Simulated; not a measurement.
Program: an electronic-structure code.

Input:

```yaml
crystal:
  lattice:
    - [8.026796, 0.0, 0.0]
    - [4.013398, 6.951409, 0.0]
    - [0.0, 0.0, 17.73462]
  atoms:
    - { symbol: Al, position: [0.0, 0.0, 0.0563869] }
    - { symbol: As, position: [-0.2573177, 0.14832078, 0.16296031] }
    - { symbol: Al, position: [0.0, 0.5, 0.0563869] }
    - { symbol: As, position: [-0.25307969, 0.64773414, 0.18784378] }
    - { symbol: Al, position: [0.5, 0.0, 0.0563869] }
    - { symbol: As, position: [0.23923752, 0.14831603, 0.16249967] }
    - { symbol: Al, position: [0.5, 0.5, 0.0563869] }
    - { symbol: As, position: [0.25053185, 0.63800935, 0.18831025] }
    - { symbol: Al, position: [0.40301918, 0.82603571, 0.23115889] }
    - { symbol: As, position: [0.37488188, 0.92516327, 0.36575644] }
    - { symbol: Al, position: [0.41774009, 0.2901363, 0.22893757] }
    - { symbol: As, position: [0.48568247, 0.16888302, 0.36171001] }
    - { symbol: Al, position: [-0.09372819, 0.82683165, 0.23239531] }
    - { symbol: As, position: [-0.15876341, 0.92791548, 0.36684384] }
    - { symbol: Al, position: [-0.0890617, 0.30447065, 0.22256682] }
    - { symbol: As, position: [0.01002346, 0.12290814, 0.34688274] }
    - { symbol: O, position: [0.92173919, 0.30599944, 0.4205695] }
    - { symbol: H, position: [0.95581254, 0.24182837, 0.4693937] }
basis:
  ecutwfc: 420.0
kpoints:
  mp_grid: { grid: [3, 3, 1] }
hamiltonian:
  xc: pbe
  dispersion: d3bj
  pseudopotentials: { kind: paw, paw: { folder: soft_1 } }
scf:
  occupations: { method: fermi_dirac, width: 0.1 }
  lower_state_search: "off"
  max_iter: 2
neb:
  images: 7
  f_tol: 0.05
  initial_path: idpp
  max_iterations: 8
  constraints: [{ sites: [0, 2, 4, 6] }]
  final_atoms:
    - { symbol: Al, position: [-1.0e-08, 1.0e-08, 0.05638689] }
    - { symbol: As, position: [0.34483407, -0.17007394, 0.15639441] }
    - { symbol: Al, position: [-1.0e-08, 0.5, 0.05638689] }
    - { symbol: As, position: [0.34483406, 0.32523987, 0.15639441] }
    - { symbol: Al, position: [0.49999998, 1.0e-08, 0.05638689] }
    - { symbol: As, position: [0.8660766, -0.18303831, 0.18160593] }
    - { symbol: Al, position: [0.49999996, 0.50000002, 0.05638689] }
    - { symbol: As, position: [0.82204487, 0.33897756, 0.15140732] }
    - { symbol: Al, position: [1.03694403, 0.4486945, 0.2337697] }
    - { symbol: As, position: [1.12116873, 0.47582461, 0.37058131] }
    - { symbol: Al, position: [1.03694403, 0.01436145, 0.2337697] }
    - { symbol: As, position: [1.12116874, -0.09699337, 0.37058131] }
    - { symbol: Al, position: [0.50321472, 0.49839263, 0.21412085] }
    - { symbol: As, position: [0.35633603, 0.57183198, 0.34416608] }
    - { symbol: Al, position: [0.52101946, -0.01050974, 0.22274138] }
    - { symbol: As, position: [0.29617561, 0.10191219, 0.34144916] }
    - { symbol: O, position: [1.09000909, 0.20499544, 0.26891558] }
    - { symbol: H, position: [0.49045423, 0.50477288, 0.41246544] }
  order_check: false
```

Run as:

```bash
$ dft run input.yaml --threads 4 --pin off --max-ram 10240MiB --backend cpu --events-out ev --progress --plain --runs-dir out
```

Problem. What happens when this is run?

Solution. The run did not converge.

```
[...]
Error: did not converge after 2 iterations: dr2 = 5.87e1 (threshold 1.00e-7), under the density mixer `msr1`, which `scf.mixing.algorithm: auto` chose by the deck's other keys (type `scf.mixing.algorithm: msr1` to keep it); raise `scf.max_iter`, which need not help a stalled SCF, or adjust the mixing (`scf.mixing`) or, under a smearing, its width (`scf.occupations.width`, in either direction: another width is another result); this run sums exchange and correlation on more points than the dense …
```

Cost: the run behind this (18 atoms in its input, 2 SCF iterations) lasted 8.5 s of wall time on 4 threads of Arm Neoverse V2, with a peak memory of 1.9 GiB. The host was shared with other jobs. The program was a development build.
